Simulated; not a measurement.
# Li3LaTe: a trial structure relaxed, part 2 of 3

Where does this trial cell of Li3LaTe go when cell and atoms are let free?

DFT PBE, scalar-relativistic, plane waves, PAW. Earlier steps stand in the parts before.

### 4 Relaxation on the finer mesh

The end of the coarse run is made exact in the group found at a tolerance of 0.06 Å and reduced to its primitive cell.

Input file input.yaml:

```yaml
crystal:
  lattice:
    - [4.3718424441, 0.0, 0.0]
    - [0.0, 4.3718424441, 0.0]
    - [0.0, 0.0, 6.3229332373]
  atoms:
    - { symbol: Li, position: [0.0, 0.5, 0.4141457306] }
    - { symbol: Li, position: [0.0, 0.0, 0.1328501834] }
    - { symbol: Li, position: [0.5, 0.0, 0.4141457306] }
    - { symbol: La, position: [0.5, 0.5, 0.8996448162] }
    - { symbol: Te, position: [0.0, 0.0, 0.7009045692] }
basis:
  ecutwfc: 420
kpoints:
  mp_grid: { grid: [8, 8, 6] }
hamiltonian:
  xc: pbe
scf:
  occupations: { method: gaussian, width: 0.1 }
output:
  forces: true
  stress: true
  eigenvalues: true
  write_density: true
  write_potential: true
  elf: true
  volumetric_format: npy
relax:
  adjacent_minimum: "off"
  f_tol: 0.01
  max_steps: 80
  cell: { stress_tol: 0.05 }
```

On the command line:

```console
$ dft run input.yaml --threads 1 --pin off --max-ram 2560MiB --backend cpu --events-out ev --progress --plain --runs-dir out
```

The log of the run:

```text
Warning: RAYON_NUM_THREADS=1 ignored (pool sized by the plan → 1); use --threads N
Engine: dft, x86_64-unknown-linux-gnu
Pseudopotentials: kind: paw
Pseudopotential: Li, paw, valence charge 3, recommended cutoff 420 eV (normal), Li.paw
Pseudopotential: La, paw, valence charge 11, recommended cutoff 420 eV (normal), La.paw
Pseudopotential: Te, paw, valence charge 16, recommended cutoff 420 eV (normal), Te.paw
Functional definition: PBE
  parameter kappa = 0.804
  parameter beta = 0.06672455060314922
  exchange = pbe_x(kappa = kappa, mu = beta*pi^2/3)
  correlation = pbe_c(beta = beta)
Crystal: 5 atoms, lattice volume = 120.850 Å³
Basis set: ecut = 420 eV, 2389 PW (Γ), exchange–correlation on 60×60×90 points (8 copies of the dense FFT grid, shifted against one another)
Bands: 23, of which v1, the nominal top of the filled ones, is band 18 counted from 1 (17 counted from 0)
Symmetry: 8 space group operations
Space group: P4mm (ITA 99), of the structure as read, at distance tolerance 4.9e-5 Å
k-points: 60 of 384 (time reversal used)
Non-local potential: Li, projectors of the file, l = 0: 3, l = 1: 2, l = 2: 1
Non-local potential: La, projectors of the file, l = 0: 3, l = 1: 2, l = 2: 2, l = 3: 3
Non-local potential: Te, projectors of the file, l = 0: 2, l = 1: 2, l = 2: 2, l = 3: 2
PAW form: soft (Blöchl's): semilocal exchange-correlation on the pseudo side does not see the compensation charge
PAW one-centre angular grid: Li, 110 points (default); XC on 64 Gauss nodes
PAW one-centre angular grid: La, 590 points (default); XC on 64 Gauss nodes
PAW one-centre angular grid: Te, 590 points (default); XC on 64 Gauss nodes
Initial density: superposition of atomic densities (neutral atoms: chi_scale 0, normalization atom), corrected by the library's trained network
Initial wavefunctions: pseudopotential atomic-orbital guess
Functional: x = pbe(κ = 0.804, μ = 0.2195149727645171), c = pbe(β = 0.06672455060314922)
SCF iter   1: F=—  HF=-13846.925368 eV  |F-HF|=—  |Δ(HF+E_count)|=         —  Δρ=3.01e-3  dr2=2.76e-2  ethr=1.77e-3  ⟨swp⟩=6.2  Hψ=6384  notcnv=0
preconditioner: auto → Kerker (q_TF=auto, 2.230 Å⁻¹)  [metal: Δε(μ)=0.017 eV  Ē_g=3.532 eV  σ=0.100 eV  W_gap=0.10  n_scr=20 (ndim 8)  ℏωp=10.7 eV  f_vac=0.000  D(μ)=4.30/eV (n_scr^D=36)]
SCF iter   2: F=—  HF=-13846.921561 eV  |F-HF|=—  |Δ(HF+E_count)|=   3.81e-3  Δρ=1.77e-3  dr2=1.07e-2  ethr=7.67e-5  ⟨swp⟩=2.0  Hψ=2501  notcnv=0  defer=17
SCF iter   3: F=—  HF=-13846.920199 eV  |F-HF|=—  |Δ(HF+E_count)|=   1.36e-3  Δρ=3.55e-4  dr2=4.86e-4  ethr=2.97e-5  ⟨swp⟩=2.0  Hψ=1661  notcnv=0  defer=17
SCF iter   4: F=—  HF=-13846.920088 eV  |F-HF|=—  |Δ(HF+E_count)|=   1.11e-4  Δρ=1.72e-4  dr2=8.78e-5  ethr=1.35e-6  ⟨swp⟩=2.3  Hψ=2118  notcnv=0  defer=17
SCF iter   5: F=—  HF=-13846.920068 eV  |F-HF|=—  |Δ(HF+E_count)|=   2.02e-5  Δρ=5.85e-5  dr2=8.90e-6  ethr=2.44e-7  ⟨swp⟩=2.5  Hψ=1925  notcnv=0  defer=17
SCF iter   6: F=—  HF=-13846.920068 eV  |F-HF|=—  |Δ(HF+E_count)|=   3.03e-7  Δρ=1.53e-5  dr2=6.86e-7  ethr=2.47e-8  ⟨swp⟩=2.1  Hψ=1536  notcnv=0  defer=17
SCF iter   7: F=-13846.920068 eV  HF=-13846.920068 eV  |F-HF|=4.85e-9  |Δ(HF+E_count)|=   6.34e-8  Δρ=4.20e-6  dr2=2.83e-8  ethr=2.78e-10  ⟨swp⟩=13.6  Hψ=11224  notcnv=0
SCF 1 converged in 7 iterations: F = -13846.920068 eV  dr2 = 2.83e-8
relax step   1: F+E_penalty+E_count = -13846.92006788 eV  Δ(F+E_penalty+E_count) = +0.000e0 eV  max|allowed force component| = 5.321e-2 eV/Å  Δτ_max = 0.0000 Å  P = -0.006 GPa  Ω = 120.850 Å³  (7 SCF iters, dr2 threshold 1.00e-7 eV, accepted)
Crystal: 5 atoms, lattice volume = 120.814 Å³
Basis set: ecut = 420 eV, 2381 PW (Γ), exchange–correlation on 60×60×90 points (8 copies of the dense FFT grid, shifted against one another)
Initial density: handed on by an earlier stage of this run
Initial wavefunctions: those handed on with the density
iter 1 solved again at ethr=3.06e-6 eV; its pass at ethr=3.10e-3 eV (dr2=1.10e-3 eV) is discarded
SCF iter   1: F=—  HF=-13846.921800 eV  |F-HF|=—  |Δ(HF+E_count)|=         —  Δρ=8.37e-4  dr2=1.08e-3  ethr=3.06e-6  ⟨swp⟩=2.9  Hψ=9321  notcnv=0
preconditioner: auto → Kerker (q_TF=auto, 2.230 Å⁻¹)  [metal: Δε(μ)=0.009 eV  Ē_g=3.535 eV  σ=0.100 eV  W_gap=0.05  n_scr=20 (ndim 8)  ℏωp=10.7 eV  f_vac=0.000  D(μ)=4.59/eV (n_scr^D=36)]
SCF iter   2: F=—  HF=-13846.921612 eV  |F-HF|=—  |Δ(HF+E_count)|=   1.87e-4  Δρ=4.62e-4  dr2=3.78e-4  ethr=3.00e-6  ⟨swp⟩=1.2  Hψ=1423  notcnv=0
SCF iter   3: F=—  HF=-13846.921528 eV  |F-HF|=—  |Δ(HF+E_count)|=   8.45e-5  Δρ=7.93e-5  dr2=2.21e-5  ethr=1.05e-6  ⟨swp⟩=2.0  Hψ=1646  notcnv=0
SCF iter   4: F=—  HF=-13846.921519 eV  |F-HF|=—  |Δ(HF+E_count)|=   8.57e-6  Δρ=3.33e-5  dr2=2.89e-6  ethr=6.13e-8  ⟨swp⟩=2.2  Hψ=1830  notcnv=0
SCF iter   5: F=-13846.921519 eV  HF=-13846.921519 eV  |F-HF|=4.60e-8  |Δ(HF+E_count)|=   4.43e-7  Δρ=7.90e-6  dr2=1.49e-7  ethr=5.02e-10  ⟨swp⟩=10.7  Hψ=11648  notcnv=0
SCF 2 converged in 5 iterations: F = -13846.921519 eV  dr2 = 1.49e-7
relax step   2: F+E_penalty+E_count = -13846.92151867 eV  Δ(F+E_penalty+E_count) = -1.451e-3 eV  max|allowed force component| = 3.116e-2 eV/Å  Δτ_max = 0.0196 Å  P = +0.090 GPa  Ω = 120.814 Å³  energy of the carried Pulay correction = +1.835e-6 eV  (5 SCF iters, dr2 threshold 1.81e-7 eV, accepted)
Crystal: 5 atoms, lattice volume = 120.996 Å³
Basis set: ecut = 420 eV, 2373 PW (Γ), exchange–correlation on 60×60×90 points (8 copies of the dense FFT grid, shifted against one another)
iter 1 solved again at ethr=1.76e-6 eV; its pass at ethr=3.10e-3 eV (dr2=6.34e-4 eV) is discarded
SCF iter   1: F=—  HF=-13846.922153 eV  |F-HF|=—  |Δ(HF+E_count)|=         —  Δρ=4.17e-4  dr2=7.00e-4  ethr=1.76e-6  ⟨swp⟩=2.3  Hψ=8896  notcnv=0
preconditioner: auto → Kerker (q_TF=auto, 2.229 Å⁻¹)  [metal: Δε(μ)=0.017 eV  Ē_g=3.534 eV  σ=0.100 eV  W_gap=0.10  n_scr=20 (ndim 8)  ℏωp=10.7 eV  f_vac=0.000  D(μ)=4.65/eV (n_scr^D=36)]
SCF iter   2: F=—  HF=-13846.922067 eV  |F-HF|=—  |Δ(HF+E_count)|=   8.57e-5  Δρ=2.35e-4  dr2=2.35e-4  ethr=1.76e-6  ⟨swp⟩=1.0  Hψ=1381  notcnv=0
SCF iter   3: F=—  HF=-13846.922020 eV  |F-HF|=—  |Δ(HF+E_count)|=   4.73e-5  Δρ=3.13e-5  dr2=3.13e-6  ethr=6.54e-7  ⟨swp⟩=2.0  Hψ=1688  notcnv=0
SCF iter   4: F=—  HF=-13846.922011 eV  |F-HF|=—  |Δ(HF+E_count)|=   8.62e-6  Δρ=1.31e-5  dr2=4.44e-7  ethr=8.68e-9  ⟨swp⟩=2.0  Hψ=2369  notcnv=0
SCF iter   5: F=-13846.922011 eV  HF=-13846.922011 eV  |F-HF|=2.99e-8  |Δ(HF+E_count)|=   3.67e-8  Δρ=3.83e-6  dr2=4.99e-8  ethr=1.69e-10  ⟨swp⟩=9.4  Hψ=10626  notcnv=0
SCF 3 converged in 5 iterations: F = -13846.922011 eV  dr2 = 4.99e-8
relax step   3: F+E_penalty+E_count = -13846.92201129 eV  Δ(F+E_penalty+E_count) = -4.926e-4 eV  max|allowed force component| = 9.222e-3 eV/Å  Δτ_max = 0.0097 Å  P = +0.042 GPa  Ω = 120.996 Å³  energy of the carried Pulay correction = -7.296e-6 eV  (5 SCF iters, dr2 threshold 6.07e-8 eV, accepted)
Crystal: 5 atoms, lattice volume = 121.466 Å³
iter 1 solved again at ethr=3.49e-6 eV; its pass at ethr=3.10e-3 eV (dr2=1.26e-3 eV) is discarded
SCF iter   1: F=—  HF=-13846.922382 eV  |F-HF|=—  |Δ(HF+E_count)|=         —  Δρ=4.09e-4  dr2=1.38e-3  ethr=3.49e-6  ⟨swp⟩=2.0  Hψ=8863  notcnv=0
preconditioner: auto → Kerker (q_TF=auto, 2.228 Å⁻¹)  [metal: Δε(μ)=0.026 eV  Ē_g=3.529 eV  σ=0.100 eV  W_gap=0.15  n_scr=20 (ndim 8)  ℏωp=10.7 eV  f_vac=0.000  D(μ)=4.85/eV (n_scr^D=36)]
SCF iter   2: F=—  HF=-13846.922219 eV  |F-HF|=—  |Δ(HF+E_count)|=   1.63e-4  Δρ=2.48e-4  dr2=5.69e-4  ethr=3.49e-6  ⟨swp⟩=1.1  Hψ=1388  notcnv=0
SCF iter   3: F=—  HF=-13846.922098 eV  |F-HF|=—  |Δ(HF+E_count)|=   1.21e-4  Δρ=5.69e-5  dr2=1.90e-5  ethr=1.58e-6  ⟨swp⟩=2.0  Hψ=1645  notcnv=0
SCF iter   4: F=—  HF=-13846.922085 eV  |F-HF|=—  |Δ(HF+E_count)|=   1.30e-5  Δρ=2.81e-5  dr2=2.06e-6  ethr=5.29e-8  ⟨swp⟩=2.0  Hψ=1739  notcnv=0
SCF iter   5: F=—  HF=-13846.922085 eV  |F-HF|=—  |Δ(HF+E_count)|=   1.77e-7  Δρ=8.36e-6  dr2=1.77e-7  ethr=5.71e-9  ⟨swp⟩=2.8  Hψ=2246  notcnv=0
SCF iter   6: F=-13846.922085 eV  HF=-13846.922085 eV  |F-HF|=2.62e-9  |Δ(HF+E_count)|=   3.52e-8  Δρ=2.93e-6  dr2=1.78e-8  ethr=6.02e-11  ⟨swp⟩=11.9  Hψ=10487  notcnv=0
SCF 4 converged in 6 iterations: F = -13846.922085 eV  dr2 = 1.78e-8
relax step   4: F+E_penalty+E_count = -13846.92208469 eV  Δ(F+E_penalty+E_count) = -7.340e-5 eV  max|allowed force component| = 8.756e-3 eV/Å  Δτ_max = 0.0043 Å  P = -0.057 GPa  Ω = 121.466 Å³  energy of the carried Pulay correction = -3.073e-5 eV  (6 SCF iters, dr2 threshold 2.17e-8 eV, accepted)
Crystal: 5 atoms, lattice volume = 121.251 Å³
iter 1 solved again at ethr=4.71e-7 eV; its pass at ethr=3.10e-3 eV (dr2=1.70e-4 eV) is discarded
SCF iter   1: F=—  HF=-13846.922203 eV  |F-HF|=—  |Δ(HF+E_count)|=         —  Δρ=1.56e-4  dr2=1.78e-4  ethr=4.71e-7  ⟨swp⟩=2.5  Hψ=8830  notcnv=0
preconditioner: auto → Kerker (q_TF=auto, 2.228 Å⁻¹)  [metal: Δε(μ)=0.016 eV  Ē_g=3.531 eV  σ=0.100 eV  W_gap=0.09  n_scr=20 (ndim 8)  ℏωp=10.7 eV  f_vac=0.000  D(μ)=4.71/eV (n_scr^D=36)]
SCF iter   2: F=—  HF=-13846.922183 eV  |F-HF|=—  |Δ(HF+E_count)|=   2.00e-5  Δρ=9.14e-5  dr2=6.93e-5  ethr=4.71e-7  ⟨swp⟩=1.0  Hψ=1382  notcnv=0
SCF iter   3: F=—  HF=-13846.922159 eV  |F-HF|=—  |Δ(HF+E_count)|=   2.35e-5  Δρ=1.79e-5  dr2=1.40e-6  ethr=1.93e-7  ⟨swp⟩=2.0  Hψ=1668  notcnv=0
SCF iter   4: F=—  HF=-13846.922155 eV  |F-HF|=—  |Δ(HF+E_count)|=   4.95e-6  Δρ=8.46e-6  dr2=2.20e-7  ethr=3.88e-9  ⟨swp⟩=2.0  Hψ=1762  notcnv=0
SCF iter   5: F=—  HF=-13846.922154 eV  |F-HF|=—  |Δ(HF+E_count)|=   3.18e-8  Δρ=2.51e-6  dr2=1.63e-8  ethr=6.10e-10  ⟨swp⟩=3.0  Hψ=2371  notcnv=0
SCF iter   6: F=-13846.922154 eV  HF=-13846.922154 eV  |F-HF|=2.07e-10  |Δ(HF+E_count)|=   1.28e-9  Δρ=7.46e-7  dr2=1.24e-9  ethr=3.29e-11  ⟨swp⟩=9.5  Hψ=8765  notcnv=0
SCF 5 converged in 6 iterations: F = -13846.922154 eV  dr2 = 1.24e-9
relax step   5: F+E_penalty+E_count = -13846.92215448 eV  Δ(F+E_penalty+E_count) = -6.979e-5 eV  max|allowed force component| = 1.311e-3 eV/Å  Δτ_max = 0.0027 Å  P = +0.002 GPa  Ω = 121.251 Å³  energy of the carried Pulay correction = -2.000e-5 eV  (6 SCF iters, dr2 threshold 1.19e-8 eV, accepted)
Initial wavefunctions: pseudopotential atomic-orbital guess (no wavefunctions were taken with the density)
iter 1 solved again at ethr=4.09e-7 eV; its pass at ethr=3.10e-3 eV (dr2=1.47e-4 eV) is discarded
SCF iter   1: F=—  HF=-13846.922134 eV  |F-HF|=—  |Δ(HF+E_count)|=         —  Δρ=7.53e-5  dr2=1.52e-7  ethr=4.09e-7  ⟨swp⟩=4.0  Hψ=10578  notcnv=0
eigensolver tolerance schedule: the retry pair's looser diagonalisation over-reported the residual by 965.19 of it (diagonalisation noise at 0.15 of the residual, at the tolerance the schedule requests for it); recorded, not acted on — ethr = c·dr2/N_el stays at c = 1.0e-1
preconditioner: auto → Kerker (q_TF=auto, 2.228 Å⁻¹)  [metal: Δε(μ)=0.021 eV  Ē_g=3.532 eV  σ=0.100 eV  W_gap=0.12  n_scr=20 (ndim 8)  ℏωp=10.7 eV  f_vac=0.000  D(μ)=4.75/eV (n_scr^D=36)]
SCF iter   2: F=—  HF=-13846.922161 eV  |F-HF|=—  |Δ(HF+E_count)|=   2.78e-5  Δρ=3.81e-5  dr2=3.78e-8  ethr=4.23e-10  ⟨swp⟩=2.8  Hψ=2611  notcnv=0
SCF iter   3: F=—  HF=-13846.922176 eV  |F-HF|=—  |Δ(HF+E_count)|=   1.41e-5  Δρ=2.68e-6  dr2=7.56e-10  ethr=1.05e-10  ⟨swp⟩=2.0  Hψ=2335  notcnv=0
SCF iter   4: F=—  HF=-13846.922176 eV  |F-HF|=—  |Δ(HF+E_count)|=   6.54e-8  Δρ=3.52e-7  dr2=1.84e-10  ethr=2.10e-12  ⟨swp⟩=2.0  Hψ=2327  notcnv=0
SCF iter   5: F=—  HF=-13846.922176 eV  |F-HF|=—  |Δ(HF+E_count)|=  4.18e-11  Δρ=1.91e-7  dr2=6.77e-11  ethr=1.00e-12  ⟨swp⟩=7.0  Hψ=7066  notcnv=0
SCF iter   6: F=-13846.922176 eV  HF=-13846.922176 eV  |F-HF|=0.00e0  |Δ(HF+E_count)|=  1.82e-11  Δρ=3.01e-8  dr2=2.61e-12  ethr=1.00e-12  ⟨swp⟩=6.6  Hψ=6395  notcnv=0
SCF 6 converged in 6 iterations: F = -13846.922176 eV  dr2 = 2.61e-12
relax step   6: F+E_penalty+E_count = -13846.92217562 eV  Δ(F+E_penalty+E_count) = -2.114e-5 eV  max|allowed force component| = 1.309e-3 eV/Å  Δτ_max = 0.0000 Å  P = +0.002 GPa  Ω = 121.251 Å³  stress off target by 2.16e-3 GPa  SCF on the basis re-selected at this cell (its energy is not comparable with the rows above)  (6 SCF iters)
basis re-selected at this cell: Δ(F+E_penalty+E_count) = -2.114e-5 eV, ΔP = -0.000 GPa vs the last step (what re-selecting the basis moved, of the pressure what is left beyond the Pulay correction that the steps carried, after the strain that the cell walked since its last selection, with what the two solves' SCF thresholds leave and, on support functions, any second-order correction that the steps lacked; it is no measure of the basis error at this ecutwfc). This SCF's stress stands 2.16e-3 GPa from its target on what of the cell is left free (relax.cell.stress_tol is 5.00e-2 GPa) and its largest allowed force component is 1.31e-3 eV/Å (relax.f_tol is 1.00e-2 eV/Å): within both
SCF converged after 6 iterations
Free energy (F): -13846.922176 eV
Harris-Foulkes:  -13846.922176 eV  (|F-HF|=0.00e0)
Internal energy: -13846.898450 eV  (E = F + TS)
E sigma→0 (E₀):  -13846.910313 eV
Entropy (-TS):   -0.023726 eV (-4.745 meV/atom)
Fermi energy:    6.911880 eV
--- Per-component energies (eV) ---
  E_band       = -623.185954
  E_kinetic    = 437.475038
  E_local      = -2576.397196  (includes V_loc(G=0)·N_el)
  E_nonlocal   = -314.653833
  E_hartree    = 1302.533562
  E_xc         = -294.898660
  E_vxc        = -292.082479  (∫ρ·V_xc dr)
  E_paw        = -10142.297520  (= ΣΔE_a)
  E_vpaw       = -482.594491  (= ΣTr[D̂ρ^β])
  E_aug_tail   = -0.000138  (compensation charges beyond the density's cutoff)
  E_ewald      = -2258.659702
  E_smearing   = -0.023726  (= −TS)
  E_closure    = 0.000000  (closes the sum)
  Σ components = -13846.922176   (vs F -13846.922176, Δ=0.00e0)
--- Forces (eV/Å), atoms counted from 1 ---
  atom   1  Li    -0.00000000     0.00000000    -0.00026018
  atom   2  Li     0.00000000    -0.00000000     0.00130931
  atom   3  Li     0.00000000     0.00000000    -0.00026018
  atom   4  La     0.00000000     0.00000000     0.00003429
  atom   5  Te     0.00000000     0.00000000    -0.00082185
  max |Σ_I F_I| component: 1.40e-6 eV/Å
--- Stress (GPa, compression-positive) ---
        0.002157       0.000000      -0.000000
        0.000000       0.002157       0.000000
       -0.000000       0.000000       0.001396
  P = ⅓ Tr σ = 0.0019 GPa (0.019 kbar)
--- Band table (eV; the first three rows and the last of 60) ---
  k-point 0: bands = ["-39.7171", "-39.7053", "-39.4486", "-30.5380", "-30.5338", "-30.5338", "-30.5240", "-30.5160", "-26.4401", "-10.1518", "-10.0465", "-10.0465", "-5.1362", "2.4878", "4.1906", "4.1906", "4.8413", "6.1586", "7.9990", "8.0484", "8.0484", "8.0965", "8.1188"]
  k-point 1: bands = ["-39.7171", "-39.7053", "-39.4486", "-30.5380", "-30.5338", "-30.5338", "-30.5240", "-30.5160", "-26.4400", "-10.1525", "-10.0464", "-10.0464", "-5.1347", "2.4263", "4.1871", "4.1871", "5.0494", "6.1528", "8.0019", "8.0097", "8.0097", "8.0877", "8.1184"]
  k-point 2: bands = ["-39.7171", "-39.7053", "-39.4486", "-30.5380", "-30.5338", "-30.5338", "-30.5240", "-30.5160", "-26.4400", "-10.1539", "-10.0463", "-10.0463", "-5.1317", "2.3189", "4.1801", "4.1801", "5.5418", "6.1413", "7.8657", "7.9433", "7.9433", "8.0075", "8.1174"]
  k-point 59: bands = ["-39.7109", "-39.7109", "-39.4489", "-30.5372", "-30.5340", "-30.5340", "-30.5255", "-30.5140", "-26.4164", "-10.2385", "-10.2385", "-10.0743", "-4.8353", "2.7424", "2.7424", "2.8493", "6.8102", "6.8102", "6.9060", "8.0372", "8.0586", "8.0586", "8.1855"]
--- Relaxed structure (5 steps of the walk, 5 accepted, 1 SCFs on fresh bases) ---
  F+E_penalty+E_count = -13846.92217562 eV   max|allowed force component| = 1.309e-3 eV/Å   (the final SCF, on the basis selected at the relaxed cell)
  cell:  # Å, volume = 121.2509 Å³
    - [4.354300779381567, -8.515153055864665e-35, -3.0867429827509415e-33]
    - [-8.515153055864665e-35, 4.354300779381567, 0.0]
    - [-4.464312255117498e-33, 0.0, 6.39510964814948]
  atoms:
    - { symbol: Li, position: [-7.378885900159014e-35, 0.5, 0.4130895183802024] }
    - { symbol: Li, position: [1.4647639174942513e-34, 0.0, 0.13146163079541753] }
    - { symbol: Li, position: [0.5, 8.28236464602958e-69, 0.4130895183802024] }
    - { symbol: La, position: [0.5, 0.5, 0.9007324513146858] }
    - { symbol: Te, position: [-1.872254631383636e-35, 2.0590230357872116e-84, 0.703317911129492] }
```

It took 2.1 min on 1 thread of AMD EPYC 7R43 (Zen 3), shared host; peak memory 0.52 GiB.

Step by step:

| step | energy from step 1 (eV/cell) | largest force component (eV/Å) | pressure (GPa) | volume (Å³) |
| --- | --- | --- | --- | --- |
| 1 | 0.0000 | 0.0532 | -0.01 | 120.85 |
| 2 | -0.0015 | 0.0312 | 0.09 | 120.81 |
| 3 | -0.0019 | 0.0092 | 0.04 | 121.00 |
| 4 | -0.0020 | 0.0088 | -0.06 | 121.47 |
| 5 | -0.0021 | 0.0013 | 0.00 | 121.25 |
| 6 | -0.0021 | 0.0013 | 0.00 | 121.25 |

Step 1 is the start. Step 6 repeats the geometry before it on a plane-wave basis chosen anew for that cell, so its energy need not be comparable with the rows above.

|  | before | after | change |
| --- | --- | --- | --- |
| a (Å) | 4.372 | 4.354 | -0.4 % |
| b (Å) | 4.372 | 4.354 | -0.4 % |
| c (Å) | 6.323 | 6.395 | +1.1 % |
| volume (Å³/atom) | 24.17 | 24.25 | +0.3 % |
| shortest distance (Å) | 2.731 | 2.738 | +0.3 % |
| space group (0.01 Å) | P4mm | P4mm | same |

The run keeps the 8 symmetry operations of the start, so it could not have lowered the symmetry.

Density in a lattice plane of the grid's cell (edges 4.35 and 6.40 Å, at 0.000 of the third edge), which holds Li and Te.

Values in e/Å³, 12 rows by 8 columns:
```
 0.26  0.21  0.12  0.08  0.07  0.08  0.12  0.21
 1.25  0.64  0.26  0.10  0.07  0.10  0.26  0.64
12.50  3.65  0.45  0.13  0.07  0.13  0.45  3.65
13.92  4.15  0.46  0.13  0.07  0.13  0.46  4.15
 1.69  0.74  0.28  0.10  0.06  0.10  0.28  0.74
 0.27  0.22  0.12  0.10  0.56  0.10  0.12  0.22
 0.09  0.08  0.06  0.82  8.82  0.82  0.06  0.08
 0.05  0.06  0.06  0.13  1.22  0.13  0.06  0.06
 0.08  0.06  0.06  0.07  0.07  0.07  0.06  0.06
 6.28  0.56  0.06  0.07  0.07  0.07  0.06  0.56
 4.56  0.40  0.06  0.07  0.07  0.07  0.06  0.40
 0.11  0.08  0.07  0.07  0.07  0.07  0.07  0.08
```
Columns run along the first of these edges and rows up along the second, over one cell in 8 and 12 even steps from the bottom left corner. Atoms in the plane (fractional): Li at (0.00, 0.13), Li at (0.50, 0.41), Te at (1.00, 0.70).

ELF in the same plane.

Values, 12 rows by 8 columns:
```
0.68 0.66 0.47 0.27 0.24 0.27 0.47 0.66
0.43 0.53 0.66 0.36 0.17 0.36 0.66 0.53
0.00 0.25 0.60 0.48 0.16 0.48 0.60 0.25
0.01 0.23 0.61 0.52 0.14 0.52 0.61 0.23
0.39 0.52 0.70 0.37 0.06 0.37 0.70 0.52
0.64 0.67 0.48 0.02 0.42 0.02 0.48 0.67
0.38 0.33 0.13 0.36 0.99 0.36 0.13 0.33
0.21 0.28 0.23 0.05 0.51 0.05 0.23 0.28
0.00 0.04 0.52 0.49 0.24 0.49 0.52 0.04
0.96 0.25 0.33 0.81 0.85 0.81 0.33 0.25
0.88 0.17 0.25 0.68 0.76 0.68 0.25 0.17
0.05 0.12 0.28 0.39 0.46 0.39 0.28 0.12
```
Columns run along the first of these edges and rows up along the second, over one cell in 8 and 12 even steps from the bottom left corner. Atoms in the plane (fractional): Li at (0.00, 0.13), Li at (0.50, 0.41), Te at (1.00, 0.70).

Both are smooth fields of the valence electrons: close to the nuclei they are not physical.

Outside the cores ELF peaks at 0.86 beside Li, off the lines to its neighbours, 1.6 Å from Li; 0.72 on the Te–Li line, 1.4 Å from Te; 0.69 beside Te, off the lines to its neighbours, 1.4 Å from Te.

[end of part 2 of 3]
